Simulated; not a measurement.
# GaO₂ (doublet): PBE, r2SCAN, PBE0, B3LYP, wB97M-V over vertical spin and charge gaps and displaced geometries, cc-pVDZ, part 2 of 3

Gaussian basis; cc-pVDZ, all electrons in the functionals. The steps go on from the part before.

## 14. PBE0, charge 0, doublet

in.yaml reads:

```yaml
crystal:
  periodic: [false, false, false]
  atoms:
    - {symbol: Ga, position_ang: [0.000000, 0.000000, 1.669000]}
    - {symbol: O, position_ang: [0.000000, 0.000000, -0.188300]}
    - {symbol: O, position_ang: [0.000000, 0.000000, -1.480700]}
basis:
  gaussian: {orbitals: cc-pVDZ}
magnetization: {spin_polarized: true, initial_magnetization: 1}
hamiltonian: {xc: {name: PBE0}}
output: {orbitals: {seedname: orbitals}}
```

Command:

```sh
> dft run in.yaml --threads 1 --pin off --events-out ev --progress --plain --max-ram 2393MiB
```

Log, cut to the lines that bear on the results:

```text
Functional definition: PBE0
  name "PBE0"
  cite "Adamo & Barone, J. Chem. Phys. 110, 6158 (1999) doi:10.1063/1.478522"
  cite "Perdew, Burke & Ernzerhof, Phys. Rev. Lett. 77, 3865 (1996) doi:10.1103/PhysRevLett.77.3865"
  parent pbe
[...]
584 factors; integrals over basis functions are off by at most 1.0e-3 eV
[...]
mean field -56456.95490945 eV, -2074.7548250239 hartree, gradient 7.4e-5 eV, S^2 0.754591; 0 other end points of the search recorded, 0 dependent functions left out
reference -56456.95493054 eV, -2074.7548257988 hartree; 24, 23 occupied and 31, 32 virtual orbitals, 584 factors
Total energy: -56456.95493054 eV, -2074.7548257988 hartree
```

It took 2.6 s on 1 thread of Arm Neoverse V2, shared host.

From the report: ⟨S²⟩ of the determinant 0.755 (pure doublet: 0.75).

Orbitals, density, ELF and potential are computed afterwards from the orbital file.

Frontier orbitals at PBE0/cc-pVDZ (alpha spin), with the share of their density that lies nearest to each atom:

| orbital | energy (eV) | lies on |
| --- | --- | --- |
| HOMO | -6.41 | O3 56 %; O2 37 %; Ga1 7 % |
| LUMO | -1.54 | Ga1 85 %; O2 14 % |

ELF in a plane through or near 3 of the atoms.

Values, 10 rows by 14 columns:
```
0.00 0.00 0.00 0.00 0.00 0.00 0.00 0.00 0.00 0.02 0.03 0.02 0.00 0.00
0.00 0.00 0.00 0.00 0.00 0.00 0.00 0.01 0.03 0.39 0.64 0.55 0.10 0.00
0.00 0.00 0.00 0.03 0.09 0.04 0.09 0.12 0.07 0.47 0.77 0.92 0.56 0.05
0.00 0.00 0.02 0.26 0.58 0.33 0.52 0.63 0.15 0.20 0.34 0.74 0.95 0.36
0.00 0.00 0.07 0.56 0.79 0.62 0.70 0.82 0.17 0.64 0.45 0.47 0.97 0.68
0.00 0.00 0.08 0.61 0.56 0.40 0.37 0.63 0.17 0.66 0.62 0.41 0.97 0.73
0.00 0.00 0.04 0.44 0.78 0.55 0.71 0.80 0.16 0.26 0.23 0.58 0.98 0.56
0.00 0.00 0.01 0.11 0.29 0.14 0.27 0.34 0.12 0.31 0.55 0.89 0.86 0.16
0.00 0.00 0.00 0.01 0.04 0.02 0.04 0.06 0.05 0.51 0.81 0.87 0.38 0.02
0.00 0.00 0.00 0.00 0.00 0.00 0.00 0.00 0.01 0.13 0.23 0.14 0.01 0.00
```
The map spans 8.5 Å across and 5.2 Å up, centred on the molecule. Atoms in the plane (x, y in Å): Ga1 (1.7, 0.0), O2 (-0.2, 0.0), O3 (-1.5, 0.0).

log10 of the density (e/Å³) in the same plane.

Values, 10 rows by 14 columns:
```
-4.0 -4.0 -4.0 -4.0 -4.0 -4.0 -4.0 -3.6 -3.2 -2.9 -2.8 -2.9 -3.3 -3.7
-4.0 -4.0 -4.0 -3.5 -3.0 -2.9 -2.7 -2.5 -2.3 -2.0 -2.0 -2.2 -2.7 -3.2
-4.0 -4.0 -3.4 -2.4 -1.9 -1.8 -1.7 -1.6 -1.6 -1.4 -1.4 -1.6 -2.2 -2.8
-4.0 -4.0 -2.4 -1.3 -0.7 -0.7 -0.6 -0.6 -0.9 -0.5 -0.6 -1.0 -1.8 -2.4
-4.0 -3.9 -1.8 -0.6  0.5  0.4  0.5  0.4 -0.3  1.2  0.8 -0.5 -1.5 -2.2
-4.0 -3.8 -1.7 -0.4  0.9  0.8  0.9  0.8 -0.2  1.9  1.4 -0.4 -1.4 -2.2
-4.0 -4.0 -2.0 -0.9  0.0 -0.1  0.0  0.0 -0.6  0.2  0.0 -0.7 -1.6 -2.3
-4.0 -4.0 -2.8 -1.8 -1.3 -1.2 -1.1 -1.1 -1.2 -1.0 -1.0 -1.3 -2.0 -2.6
-4.0 -4.0 -3.8 -2.7 -2.2 -2.2 -2.0 -1.9 -1.9 -1.6 -1.6 -1.8 -2.4 -2.9
-4.0 -4.0 -4.0 -4.0 -4.0 -3.8 -3.4 -3.1 -2.8 -2.4 -2.4 -2.6 -3.0 -3.4
```
The map spans 8.5 Å across and 5.2 Å up, centred on the molecule. Atoms in the plane (x, y in Å): Ga1 (1.7, 0.0), O2 (-0.2, 0.0), O3 (-1.5, 0.0).

On the surface of density 0.002 e/bohr³ the electrostatic potential runs from -1.39 V near O3 to 1.78 V near Ga1.

The spin density lies nearest to O3 68 %; O2 28 %.

## 15. PBE0, charge 0, quartet

in.yaml: that of step 14 with these lines changed.

```diff
@@ -8,3 +8,3 @@
   gaussian: {orbitals: cc-pVDZ}
-magnetization: {spin_polarized: true, initial_magnetization: 1}
+magnetization: {spin_polarized: true, initial_magnetization: 3}
 hamiltonian: {xc: {name: PBE0}}
```

The command is unchanged.

Log, cut to the lines that bear on the results:

```text
Functional definition: PBE0
  name "PBE0"
  cite "Adamo & Barone, J. Chem. Phys. 110, 6158 (1999) doi:10.1063/1.478522"
  cite "Perdew, Burke & Ernzerhof, Phys. Rev. Lett. 77, 3865 (1996) doi:10.1103/PhysRevLett.77.3865"
  parent pbe
[...]
584 factors; integrals over basis functions are off by at most 1.0e-3 eV
[...]
mean field -56453.62372322 eV, -2074.6324061877 hartree, gradient 3.5e-6 eV, S^2 3.764315; 11 other end points of the search recorded, 0 dependent functions left out
reference -56453.62374683 eV, -2074.6324070553 hartree; 25, 22 occupied and 30, 33 virtual orbitals, 584 factors
Total energy: -56453.62374683 eV, -2074.6324070553 hartree
```

It took 12 s on 1 thread of Arm Neoverse V2, shared host.

From the report: ⟨S²⟩ of the determinant 3.764 (pure quartet: 3.75).

From charge 0, doublet: +3331.2 meV.

## 16. PBE0, charge 1, singlet

in.yaml: that of step 15 with these lines changed.

```diff
@@ -8,4 +8,5 @@
   gaussian: {orbitals: cc-pVDZ}
-magnetization: {spin_polarized: true, initial_magnetization: 3}
+total_charge: 1
+magnetization: {spin_polarized: true, initial_magnetization: 0}
 hamiltonian: {xc: {name: PBE0}}
-output: {orbitals: {seedname: orbitals}}
+output: {forces: true, orbitals: {seedname: orbitals}}
```

Launched as before.

Log:

```text
Functional definition: PBE0
  name "PBE0"
  cite "Adamo & Barone, J. Chem. Phys. 110, 6158 (1999) doi:10.1063/1.478522"
  cite "Perdew, Burke & Ernzerhof, Phys. Rev. Lett. 77, 3865 (1996) doi:10.1103/PhysRevLett.77.3865"
  parent pbe
  parameter a = 0.25
  parameter kappa = 0.804
  parameter beta = 0.06672455060314922
  exchange = (1 - a)*pbe_x(kappa = kappa, mu = beta*pi^2/3) + a*exact_x
  correlation = pbe_c(beta = beta)
584 factors; integrals over basis functions are off by at most 1.0e-3 eV
mean field evaluation 1: about -56409.2699 eV, gradient 7.2e1 eV
mean field evaluation 2: about -55866.4870 eV, gradient 2.0e2 eV
mean field evaluation 4: about -56445.1148 eV, gradient 1.6e1 eV
mean field evaluation 8: about -56446.5968 eV, gradient 1.2e-1 eV
mean field evaluation 16: about -56446.6622 eV, gradient 3.2e-5 eV
mean field evaluation 32: about -56448.0031 eV, gradient 1.1e-4 eV
mean field evaluation 64: about -56446.6622 eV, gradient 2.7e-2 eV
mean field evaluation 96: about -56447.1383 eV, gradient 1.1e1 eV
mean field evaluation 128: about -56448.0031 eV, gradient 9.2e-6 eV
mean field -56448.00307986 eV, -2074.4258513543 hartree, gradient 1.2e-5 eV, S^2 1.003970; 8 other end points of the search recorded, 0 dependent functions left out
the calculation of the forces begins
reference -56448.00309983 eV, -2074.4258520879 hartree; 23, 23 occupied and 32, 32 virtual orbitals, 584 factors
Total energy: -56448.00309983 eV, -2074.4258520879 hartree
Atom 0 at     0.000000     0.000000     1.669000 Å, force     0.000000    -0.000000     4.799075 eV/Å
Atom 1 at     0.000000     0.000000    -0.188300 Å, force    -0.000000     0.000000    -9.869475 eV/Å
Atom 2 at     0.000000     0.000000    -1.480700 Å, force     0.000000    -0.000000     5.070401 eV/Å
Dipole moment:    -0.000000     0.000000    -0.098795 e Å
```

Wall time 19 s (1 thread of Arm Neoverse V2, shared host).

From the report: ⟨S²⟩ of the determinant 1.004 (pure singlet: 0.00). The determinant of PBE0 (⟨S²⟩ 1.00) is far from a pure spin state, so its energy mixes those of several spin states; that is harmless only where they are near-degenerate.

From charge 0, doublet: +8951.8 meV.

## 17. PBE0, charge 1, triplet

in.yaml: that of step 16 with these lines changed.

```diff
@@ -9,4 +9,4 @@
 total_charge: 1
-magnetization: {spin_polarized: true, initial_magnetization: 0}
+magnetization: {spin_polarized: true, initial_magnetization: 2}
 hamiltonian: {xc: {name: PBE0}}
-output: {forces: true, orbitals: {seedname: orbitals}}
+output: {orbitals: {seedname: orbitals}}
```

Same command.

Log, cut to the lines that bear on the results:

```text
Functional definition: PBE0
  name "PBE0"
  cite "Adamo & Barone, J. Chem. Phys. 110, 6158 (1999) doi:10.1063/1.478522"
  cite "Perdew, Burke & Ernzerhof, Phys. Rev. Lett. 77, 3865 (1996) doi:10.1103/PhysRevLett.77.3865"
  parent pbe
[...]
584 factors; integrals over basis functions are off by at most 1.0e-3 eV
[...]
mean field -56448.47475432 eV, -2074.4431850707 hartree, gradient 6.4e-5 eV, S^2 2.009439; 2 other end points of the search recorded, 0 dependent functions left out
reference -56448.47477431 eV, -2074.4431858055 hartree; 24, 22 occupied and 31, 33 virtual orbitals, 584 factors
Total energy: -56448.47477431 eV, -2074.4431858055 hartree
```

It took 4.8 s on 1 thread of Arm Neoverse V2, shared host.

From the report: ⟨S²⟩ of the determinant 2.009 (pure triplet: 2.00).

From charge 0, doublet: +8480.2 meV.

## 18. PBE0, displaced geometry v1

in.yaml reads:

```yaml
crystal:
  periodic: [false, false, false]
  atoms:
    - {symbol: Ga, position_ang: [-0.015433, -0.009008, 1.690640]}
    - {symbol: O, position_ang: [-0.016266, -0.025151, -0.177813]}
    - {symbol: O, position_ang: [0.031698, 0.034159, -1.512827]}
basis:
  gaussian: {orbitals: cc-pVDZ}
magnetization: {spin_polarized: true, initial_magnetization: 1}
hamiltonian: {xc: {name: PBE0}}
output: {forces: true, orbitals: {seedname: orbitals}}
```

Launched as before.

Log:

```text
Functional definition: PBE0
  name "PBE0"
  cite "Adamo & Barone, J. Chem. Phys. 110, 6158 (1999) doi:10.1063/1.478522"
  cite "Perdew, Burke & Ernzerhof, Phys. Rev. Lett. 77, 3865 (1996) doi:10.1103/PhysRevLett.77.3865"
  parent pbe
  parameter a = 0.25
  parameter kappa = 0.804
  parameter beta = 0.06672455060314922
  exchange = (1 - a)*pbe_x(kappa = kappa, mu = beta*pi^2/3) + a*exact_x
  correlation = pbe_c(beta = beta)
586 factors; integrals over basis functions are off by at most 7.7e-4 eV
mean field evaluation 1: about -56454.6058 eV, gradient 2.1e1 eV
mean field evaluation 2: about -56433.2342 eV, gradient 6.6e1 eV
mean field evaluation 4: about -56456.7637 eV, gradient 5.0e0 eV
mean field evaluation 8: about -56456.9148 eV, gradient 1.7e-1 eV
mean field evaluation 16: about -56456.9150 eV, gradient 4.3e-4 eV
mean field evaluation 32: about -56456.9150 eV, gradient 2.4e-4 eV
mean field evaluation 64: about -56456.8970 eV, gradient 8.1e-1 eV
mean field -56456.91506498 eV, -2074.7533607665 hartree, gradient 1.8e-10 eV, S^2 0.754217; 2 other end points of the search recorded, 0 dependent functions left out
the calculation of the forces begins
reference -56456.91508628 eV, -2074.7533615494 hartree; 24, 23 occupied and 31, 32 virtual orbitals, 586 factors
Total energy: -56456.91508628 eV, -2074.7533615494 hartree
Atom 0 at    -0.015433    -0.009008     1.690640 Å, force     0.006520     0.009755     0.030340 eV/Å
Atom 1 at    -0.016266    -0.025151    -0.177813 Å, force     0.048087     0.055745    -1.803716 eV/Å
Atom 2 at     0.031698     0.034159    -1.512827 Å, force    -0.054607    -0.065500     1.773377 eV/Å
Dipole moment:     0.002845     0.009400     0.657088 e Å
```

It took 58 s on 1 thread of Arm Neoverse V2, shared host.

From the report: ⟨S²⟩ of the determinant 0.754 (pure doublet: 0.75).

From charge 0, doublet: +39.8 meV.

## 19. PBE0, displaced geometry v2

in.yaml reads:

```yaml
crystal:
  periodic: [false, false, false]
  atoms:
    - {symbol: Ga, position_ang: [0.084376, 0.005225, 1.663998]}
    - {symbol: O, position_ang: [-0.080498, 0.013599, -0.181709]}
    - {symbol: O, position_ang: [-0.003878, -0.018825, -1.482289]}
basis:
  gaussian: {orbitals: cc-pVDZ}
magnetization: {spin_polarized: true, initial_magnetization: 1}
hamiltonian: {xc: {name: PBE0}}
output: {forces: true, orbitals: {seedname: orbitals}}
```

The command is unchanged.

Log:

```text
Functional definition: PBE0
  name "PBE0"
  cite "Adamo & Barone, J. Chem. Phys. 110, 6158 (1999) doi:10.1063/1.478522"
  cite "Perdew, Burke & Ernzerhof, Phys. Rev. Lett. 77, 3865 (1996) doi:10.1103/PhysRevLett.77.3865"
  parent pbe
  parameter a = 0.25
  parameter kappa = 0.804
  parameter beta = 0.06672455060314922
  exchange = (1 - a)*pbe_x(kappa = kappa, mu = beta*pi^2/3) + a*exact_x
  correlation = pbe_c(beta = beta)
584 factors; integrals over basis functions are off by at most 6.6e-4 eV
mean field evaluation 1: about -56454.2910 eV, gradient 2.2e1 eV
mean field evaluation 2: about -56424.4322 eV, gradient 7.6e1 eV
mean field evaluation 4: about -56456.6906 eV, gradient 7.6e0 eV
mean field evaluation 8: about -56456.9529 eV, gradient 1.6e-1 eV
mean field evaluation 16: about -56456.9531 eV, gradient 4.4e-4 eV
mean field evaluation 32: about -56456.9530 eV, gradient 7.5e-2 eV
mean field -56456.95306703 eV, -2074.7547573160 hartree, gradient 1.2e-11 eV, S^2 0.754510; 1 other end points of the search recorded, 0 dependent functions left out
the calculation of the forces begins
reference -56456.95308815 eV, -2074.7547580923 hartree; 24, 23 occupied and 31, 32 virtual orbitals, 584 factors
Total energy: -56456.95308815 eV, -2074.7547580923 hartree
Atom 0 at     0.084376     0.005225     1.663998 Å, force     0.048617    -0.004826     0.365950 eV/Å
Atom 1 at    -0.080498     0.013599    -0.181709 Å, force    -0.044209    -0.002111    -0.824439 eV/Å
Atom 2 at    -0.003878    -0.018825    -1.482289 Å, force    -0.004408     0.006937     0.458490 eV/Å
Dipole moment:     0.047330    -0.001260     0.616380 e Å
```

Wall time 27 s (1 thread of Arm Neoverse V2, shared host).

From the report: ⟨S²⟩ of the determinant 0.755 (pure doublet: 0.75).

From charge 0, doublet: +1.8 meV.

## 20. B3LYP, charge 0, doublet

in.yaml reads:

```yaml
crystal:
  periodic: [false, false, false]
  atoms:
    - {symbol: Ga, position_ang: [0.000000, 0.000000, 1.669000]}
    - {symbol: O, position_ang: [0.000000, 0.000000, -0.188300]}
    - {symbol: O, position_ang: [0.000000, 0.000000, -1.480700]}
basis:
  gaussian: {orbitals: cc-pVDZ}
magnetization: {spin_polarized: true, initial_magnetization: 1}
hamiltonian: {xc: {name: B3LYP}}
```

Same command.

Log, cut to the lines that bear on the results:

```text
Functional definition: B3LYP
  name "B3LYP"
  cite "Stephens, Devlin, Chabalowski & Frisch, J. Phys. Chem. 98, 11623 (1994) doi:10.1021/j100096a001"
  cite "Becke, Phys. Rev. A 38, 3098 (1988) doi:10.1103/PhysRevA.38.3098"
  cite "Lee, Yang & Parr, Phys. Rev. B 37, 785 (1988) doi:10.1103/PhysRevB.37.785"
  cite "Vosko, Wilk & Nusair, Can. J. Phys. 58, 1200 (1980) doi:10.1139/p80-159"
[...]
584 factors; integrals over basis functions are off by at most 1.0e-3 eV
[...]
mean field -56469.57982316 eV, -2075.2187820452 hartree, gradient 1.7e-5 eV, S^2 0.754632; 0 other end points of the search recorded, 0 dependent functions left out
reference -56469.57999696 eV, -2075.2187884321 hartree; 24, 23 occupied and 31, 32 virtual orbitals, 584 factors
Total energy: -56469.57999696 eV, -2075.2187884321 hartree
```

It took 2.5 s on 1 thread of Arm Neoverse V2, shared host.

From the report: ⟨S²⟩ of the determinant 0.755 (pure doublet: 0.75).

## 21. B3LYP, charge 0, quartet

in.yaml: that of step 20 with these lines changed.

```diff
@@ -8,3 +8,3 @@
   gaussian: {orbitals: cc-pVDZ}
-magnetization: {spin_polarized: true, initial_magnetization: 1}
+magnetization: {spin_polarized: true, initial_magnetization: 3}
 hamiltonian: {xc: {name: B3LYP}}
```

Launched as before.

Log, cut to the lines that bear on the results:

```text
Functional definition: B3LYP
  name "B3LYP"
  cite "Stephens, Devlin, Chabalowski & Frisch, J. Phys. Chem. 98, 11623 (1994) doi:10.1021/j100096a001"
  cite "Becke, Phys. Rev. A 38, 3098 (1988) doi:10.1103/PhysRevA.38.3098"
  cite "Lee, Yang & Parr, Phys. Rev. B 37, 785 (1988) doi:10.1103/PhysRevB.37.785"
  cite "Vosko, Wilk & Nusair, Can. J. Phys. 58, 1200 (1980) doi:10.1139/p80-159"
[...]
584 factors; integrals over basis functions are off by at most 1.0e-3 eV
[...]
mean field -56466.18305601 eV, -2075.0939531549 hartree, gradient 1.8e-6 eV, S^2 3.761633; 11 other end points of the search recorded, 0 dependent functions left out
reference -56466.18324148 eV, -2075.0939599708 hartree; 25, 22 occupied and 30, 33 virtual orbitals, 584 factors
Total energy: -56466.18324148 eV, -2075.0939599708 hartree
```

It took 13 s on 1 thread of Arm Neoverse V2, shared host.

From the report: ⟨S²⟩ of the determinant 3.762 (pure quartet: 3.75).

From charge 0, doublet: +3396.8 meV.

## 22. B3LYP, charge 1, singlet

in.yaml: that of step 21 with these lines changed.

```diff
@@ -8,3 +8,4 @@
   gaussian: {orbitals: cc-pVDZ}
-magnetization: {spin_polarized: true, initial_magnetization: 3}
+total_charge: 1
+magnetization: {spin_polarized: true, initial_magnetization: 0}
 hamiltonian: {xc: {name: B3LYP}}
```

Launched as before.

Log, cut to the lines that bear on the results:

```text
Functional definition: B3LYP
  name "B3LYP"
  cite "Stephens, Devlin, Chabalowski & Frisch, J. Phys. Chem. 98, 11623 (1994) doi:10.1021/j100096a001"
  cite "Becke, Phys. Rev. A 38, 3098 (1988) doi:10.1103/PhysRevA.38.3098"
  cite "Lee, Yang & Parr, Phys. Rev. B 37, 785 (1988) doi:10.1103/PhysRevB.37.785"
  cite "Vosko, Wilk & Nusair, Can. J. Phys. 58, 1200 (1980) doi:10.1139/p80-159"
[...]
584 factors; integrals over basis functions are off by at most 1.0e-3 eV
[...]
mean field -56460.59726016 eV, -2074.8886789436 hartree, gradient 1.9e-5 eV, S^2 1.003412; 8 other end points of the search recorded, 0 dependent functions left out
reference -56460.59743680 eV, -2074.8886854351 hartree; 23, 23 occupied and 32, 32 virtual orbitals, 584 factors
Total energy: -56460.59743680 eV, -2074.8886854351 hartree
```

Run time: 16 s. Hardware: 1 thread of Arm Neoverse V2, shared host.

From the report: ⟨S²⟩ of the determinant 1.003 (pure singlet: 0.00). The determinant of B3LYP (⟨S²⟩ 1.00) is far from a pure spin state, so its energy mixes those of several spin states; that is harmless only where they are near-degenerate.

From charge 0, doublet: +8982.6 meV.

## 23. B3LYP, charge 1, triplet

in.yaml: that of step 22 with these lines changed.

```diff
@@ -9,3 +9,3 @@
 total_charge: 1
-magnetization: {spin_polarized: true, initial_magnetization: 0}
+magnetization: {spin_polarized: true, initial_magnetization: 2}
 hamiltonian: {xc: {name: B3LYP}}
```

Launched as before.

Log, cut to the lines that bear on the results:

```text
Functional definition: B3LYP
  name "B3LYP"
  cite "Stephens, Devlin, Chabalowski & Frisch, J. Phys. Chem. 98, 11623 (1994) doi:10.1021/j100096a001"
  cite "Becke, Phys. Rev. A 38, 3098 (1988) doi:10.1103/PhysRevA.38.3098"
  cite "Lee, Yang & Parr, Phys. Rev. B 37, 785 (1988) doi:10.1103/PhysRevB.37.785"
  cite "Vosko, Wilk & Nusair, Can. J. Phys. 58, 1200 (1980) doi:10.1139/p80-159"
[...]
584 factors; integrals over basis functions are off by at most 1.0e-3 eV
[...]
mean field -56461.05578253 eV, -2074.9055293297 hartree, gradient 1.7e-5 eV, S^2 2.008397; 2 other end points of the search recorded, 0 dependent functions left out
reference -56461.05595920 eV, -2074.9055358225 hartree; 24, 22 occupied and 31, 33 virtual orbitals, 584 factors
Total energy: -56461.05595920 eV, -2074.9055358225 hartree
```

Wall time 4.6 s (1 thread of Arm Neoverse V2, shared host).

From the report: ⟨S²⟩ of the determinant 2.008 (pure triplet: 2.00).

From charge 0, doublet: +8524.0 meV.

## 24. B3LYP, displaced geometry v1

in.yaml reads:

```yaml
crystal:
  periodic: [false, false, false]
  atoms:
    - {symbol: Ga, position_ang: [-0.015433, -0.009008, 1.690640]}
    - {symbol: O, position_ang: [-0.016266, -0.025151, -0.177813]}
    - {symbol: O, position_ang: [0.031698, 0.034159, -1.512827]}
basis:
  gaussian: {orbitals: cc-pVDZ}
magnetization: {spin_polarized: true, initial_magnetization: 1}
hamiltonian: {xc: {name: B3LYP}}
```

Launched as before.

Log, cut to the lines that bear on the results:

```text
Functional definition: B3LYP
  name "B3LYP"
  cite "Stephens, Devlin, Chabalowski & Frisch, J. Phys. Chem. 98, 11623 (1994) doi:10.1021/j100096a001"
  cite "Becke, Phys. Rev. A 38, 3098 (1988) doi:10.1103/PhysRevA.38.3098"
  cite "Lee, Yang & Parr, Phys. Rev. B 37, 785 (1988) doi:10.1103/PhysRevB.37.785"
  cite "Vosko, Wilk & Nusair, Can. J. Phys. 58, 1200 (1980) doi:10.1139/p80-159"
[...]
586 factors; integrals over basis functions are off by at most 7.7e-4 eV
[...]
mean field -56469.57338533 eV, -2075.2185454594 hartree, gradient 3.3e-6 eV, S^2 0.754232; 1 other end points of the search recorded, 0 dependent functions left out
reference -56469.57356084 eV, -2075.2185519092 hartree; 24, 23 occupied and 31, 32 virtual orbitals, 586 factors
Total energy: -56469.57356084 eV, -2075.2185519092 hartree
```

It took 18 s on 1 thread of Arm Neoverse V2, shared host.

From the report: ⟨S²⟩ of the determinant 0.754 (pure doublet: 0.75).

From charge 0, doublet: +6.4 meV.

## 25. B3LYP, displaced geometry v2

in.yaml reads:

```yaml
crystal:
  periodic: [false, false, false]
  atoms:
    - {symbol: Ga, position_ang: [0.084376, 0.005225, 1.663998]}
    - {symbol: O, position_ang: [-0.080498, 0.013599, -0.181709]}
    - {symbol: O, position_ang: [-0.003878, -0.018825, -1.482289]}
basis:
  gaussian: {orbitals: cc-pVDZ}
magnetization: {spin_polarized: true, initial_magnetization: 1}
hamiltonian: {xc: {name: B3LYP}}
```

Same command.

Log, cut to the lines that bear on the results:

```text
Functional definition: B3LYP
  name "B3LYP"
  cite "Stephens, Devlin, Chabalowski & Frisch, J. Phys. Chem. 98, 11623 (1994) doi:10.1021/j100096a001"
  cite "Becke, Phys. Rev. A 38, 3098 (1988) doi:10.1103/PhysRevA.38.3098"
  cite "Lee, Yang & Parr, Phys. Rev. B 37, 785 (1988) doi:10.1103/PhysRevB.37.785"
  cite "Vosko, Wilk & Nusair, Can. J. Phys. 58, 1200 (1980) doi:10.1139/p80-159"
[...]
584 factors; integrals over basis functions are off by at most 6.6e-4 eV
[...]
mean field -56469.58373295 eV, -2075.2189257272 hartree, gradient 7.4e-6 eV, S^2 0.754493; 1 other end points of the search recorded, 0 dependent functions left out
reference -56469.58390701 eV, -2075.2189321238 hartree; 24, 23 occupied and 31, 32 virtual orbitals, 584 factors
Total energy: -56469.58390701 eV, -2075.2189321238 hartree
```

It took 10 s on 1 thread of Arm Neoverse V2, shared host.

From the report: ⟨S²⟩ of the determinant 0.754 (pure doublet: 0.75).

From charge 0, doublet: -3.9 meV.

[end of part 2 of 3]
